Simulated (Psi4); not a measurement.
# M06-2X/def2-TZVP run of CSeO (carbonyl selenide)

Aim: the vertical singlet–triplet gap of CSeO (carbonyl selenide) at M06-2X/def2-TZVP, from 2 runs. 

The results are computed with Psi4 1.11.

**The experiment to reproduce.**

NIST CCCBDB quotes, for the gas: dipole moment 0.75 D.

The results are compared with them further down.

**1. The structure to begin with**

CSeO has 3 atoms, charge 0, and is taken as a singlet. As SMILES, `O=C=[Se]`. The shape is that of a PBE0-D4/def2-TZVP optimisation.

Bond lengths: O1–C2 1.149 Å, C2–Se3 1.707 Å. Angles: O1–C2–Se3 180.0°.

**2. The energy at M06-2X/def2-TZVP**

File calc.py:

```python
import psi4

psi4.set_memory('2200 MB')
psi4.set_num_threads(1)
psi4.core.set_output_file('psi4.out', False)

geom = psi4.geometry("""
O     -0.819960     0.994920    -0.346520
C     -0.114120     0.138480    -0.048230
Se     0.934090    -1.133390     0.394750
symmetry c1
""")

psi4.set_options({
    'puream': True,
    'e_convergence': 1e-09,
    'd_convergence': 1e-08,
    'scf_type': 'pk',
    'dft_radial_points': 99,
    'dft_spherical_points': 590,
})

E, wfn = psi4.energy('m06-2x/def2-TZVP', molecule=geom, return_wfn=True)
psi4.oeprop(wfn, 'WIBERG_LOWDIN_INDICES', 'MULLIKEN_CHARGES', 'LOWDIN_CHARGES')
print(f'total energy {E:.8f} hartree = {E * 27.211386:.5f} eV')
```

Launch:

```bash
python calc.py
```

psi4.out:

```text
[...]
  Running in c1 symmetry.
[...]
  Nuclear repulsion =  135.757233553286994
[...]
  Multiplicity = 1
[...]
  Nalpha       = 24
  Nbeta        = 24
[...]
    Number of basis functions: 110
[...]
   @RKS iter   1: -2514.26189540675477   -2.33613e+00   1.82021e-02 ADIIS/DIIS
[...]
   @RKS iter  12: -2514.92241976469904   -1.81899e-12   1.07103e-09 DIIS
[...]
    Orbital Energies [Eh]
    ---------------------
    Doubly Occupied:
       1A   -456.350118     2A    -58.917426     3A    -52.973196
       4A    -52.971506     5A    -52.971506     6A    -19.725291
       7A    -10.711882     8A     -8.154307     9A     -6.094165
      10A     -6.086409    11A     -6.086409    12A     -2.365444
      13A     -2.361137    14A     -2.361137    15A     -2.353948
      16A     -2.353948    17A     -1.279871    18A     -0.866173
      19A     -0.650640    20A     -0.564657    21A     -0.564657
      22A     -0.524011    23A     -0.336386    24A     -0.336386
[...]
  @RKS Final Energy: -2514.92241976469904
   => Energetics <=
    Nuclear Repulsion Energy =            135.7572335532869943
    One-Electron Energy =               -3767.6586871519093620
    Two-Electron Energy =                1164.7526540123853920
    DFT Exchange-Correlation Energy =     -47.7736201784613144
    Empirical Dispersion Energy =           0.0000000000000000
    VV10 Nonlocal Energy =                  0.0000000000000000
    Total Energy =                      -2514.9224197646985886
[...]
 Multipole Moments:
 ------------------------------------------------------------------------------------
     Multipole            Electronic (a.u.)      Nuclear  (a.u.)        Total (a.u.)
 ------------------------------------------------------------------------------------
 L = 1.  Multiply by 2.5417464519 to convert [e a0] to [Debye]
 Dipole X            :         -0.0000205            0.0000204           -0.0000001
 Dipole Y            :         -0.0000034            0.0000033           -0.0000000
 Dipole Z            :         -7.1855835            6.9137847           -0.2717988
 Magnitude           :                                                    0.2717988
[...]
  Mulliken Charges: (a.u.)
   Center  Symbol    Alpha    Beta     Spin     Total
       1     O     4.04968  4.04968  0.00000 -0.09936
       2     C     2.92251  2.92251  0.00000  0.15498
       3    SE    17.02781 17.02781  0.00000 -0.05562
   Total alpha = 24.00000, Total beta = 24.00000, Total charge =  0.00000
  Lowdin Charges: (a.u.)
   Center  Symbol    Alpha    Beta     Spin     Total
       1     O     3.87702  3.87702  0.00000  0.24597
       2     C     3.28618  3.28618  0.00000 -0.57236
       3    SE    16.83680 16.83680  0.00000  0.32639
[...]
```

On the terminal:

```text
total energy -2514.92241976 hartree = -68434.52472 eV
```

It took 36 s on 1 thread of AMD EPYC 7R43 (Zen 3), shared host; peak memory 0.87 GiB.

**3. The triplet: energy and gradient at UM06-2X/def2-TZVP**

File calc.in:

```
memory 2.2 GB

molecule geom {
  0 3
  O     -1.54949983     1.88012632    -0.65482790
  C     -0.21565555     0.26168927    -0.09114149
  Se     1.76517428    -2.14179669     0.74596939
  units au
  symmetry c1
  no_reorient
  no_com
}

set globals {
  basis def2-TZVP
  reference uks
  puream true
  e_convergence 1e-09
  d_convergence 1e-08
  scf_type pk
  dft_radial_points 99
  dft_spherical_points 590
  maxiter 100
}

e_tot, wfn = gradient('m06-2x', return_wfn=True)
oeprop(wfn, 'QUADRUPOLE', 'WIBERG_LOWDIN_INDICES', 'MAYER_INDICES')
```

Launch:

```bash
psi4 -i calc.in -o calc.out -n 1
```

calc.out:

```text
[...]
  Running in c1 symmetry.
[...]
  Nuclear repulsion =  135.757233535080303
[...]
  Multiplicity = 3
[...]
  Nalpha       = 25
  Nbeta        = 23
[...]
    Number of basis functions: 110
[...]
   @UKS iter   1: -2514.19517179576815   -2.26941e+00   1.74180e-02 ADIIS/DIIS
[...]
   @UKS iter  53: -2514.75637019965961   -6.91216e-11   3.76529e-09 DIIS
[...]
   @S^2 Observed:                2.008168276E+00
[...]
    Orbital Energies [Eh]
    ---------------------
    Alpha Occupied:
       1A   -456.396886     2A    -58.962278     3A    -53.020555
       4A    -53.016842     5A    -53.015167     6A    -19.681828
       7A    -10.619758     8A     -8.198881     9A     -6.141162
      10A     -6.134063    11A     -6.126398    12A     -2.410335
      13A     -2.410024    14A     -2.401526    15A     -2.398365
      16A     -2.397371    17A     -1.242523    18A     -0.897198
      19A     -0.631169    20A     -0.564936    21A     -0.539229
      22A     -0.530574    23A     -0.409201    24A     -0.361014
      25A     -0.170076
    Alpha Virtual:
[...]
  @UKS Final Energy: -2514.75637019965961
   => Energetics <=
    Nuclear Repulsion Energy =            135.7572335350803030
    One-Electron Energy =               -3766.7889000817867782
    Two-Electron Energy =                1164.0617097210906650
    DFT Exchange-Correlation Energy =     -47.7864133740440877
    Empirical Dispersion Energy =           0.0000000000000000
    VV10 Nonlocal Energy =                  0.0000000000000000
    Total Energy =                      -2514.7563701996600685
[...]
  -Total Gradient:
     Atom            X                  Y                   Z
    ------   -----------------  -----------------  -----------------
       1        0.054765509361    -0.066449144101     0.023143657932
       2       -0.012836990826     0.015573339272    -0.005424138460
       3       -0.041874536285     0.050810308480    -0.017696707614
[...]
 Multipole Moments:
 ------------------------------------------------------------------------------------
     Multipole            Electronic (a.u.)      Nuclear  (a.u.)        Total (a.u.)
 ------------------------------------------------------------------------------------
 L = 1.  Multiply by 2.5417464519 to convert [e a0] to [Debye]
 Dipole X            :        -45.7922374           46.3259936            0.5337562
 Dipole Y            :         55.5622960          -56.2099413           -0.6476453
 Dipole Z            :        -19.3519185           19.5774871            0.2255686
 Magnitude           :                                                    0.8690346
 L = 2.  Multiply by 1.3450342976 to convert [e a0^2] to [Debye ang]
 Quadrupole XX       :       -146.4962340          125.4252098          -21.0710242
 Quadrupole XY       :        152.5441346         -152.1865624            0.3575722
[...]
```

It took 3.7 min on 1 thread of AMD EPYC 7R43 (Zen 3), shared host; peak memory 0.87 GiB.

**4. Outcome**

Level: M06-2X/def2-TZVP.

| quantity | value |
| --- | --- |
| singlet: total energy | -2514.92242 Eh |
| singlet: dipole moment | 0.69 D |
| singlet: HOMO energy | -9.15 eV |
| singlet: LUMO energy | -0.05 eV |
| singlet: HOMO–LUMO gap | 9.10 eV |
| triplet: total energy | -2514.75637 Eh |
| triplet: dipole moment | 2.21 D |
| triplet: HOMO energy (highest over α and β) | -4.63 eV |
| triplet: LUMO energy (lowest over α and β) | -4.47 eV |
| triplet: ⟨S²⟩ | 2.008 |
| triplet: largest force on an atom | 4.585 eV/Å |
| vertical energy of the triplet above the singlet | 4.518 eV |

In words: At this shape the triplet lies 4.52 eV (436 kJ/mol) above the singlet. At M06-2X/def2-TZVP: Experiment gives 0.75 D for the dipole moment (NIST CCCBDB), so the computed value is 0.06 D (8 %) too low.
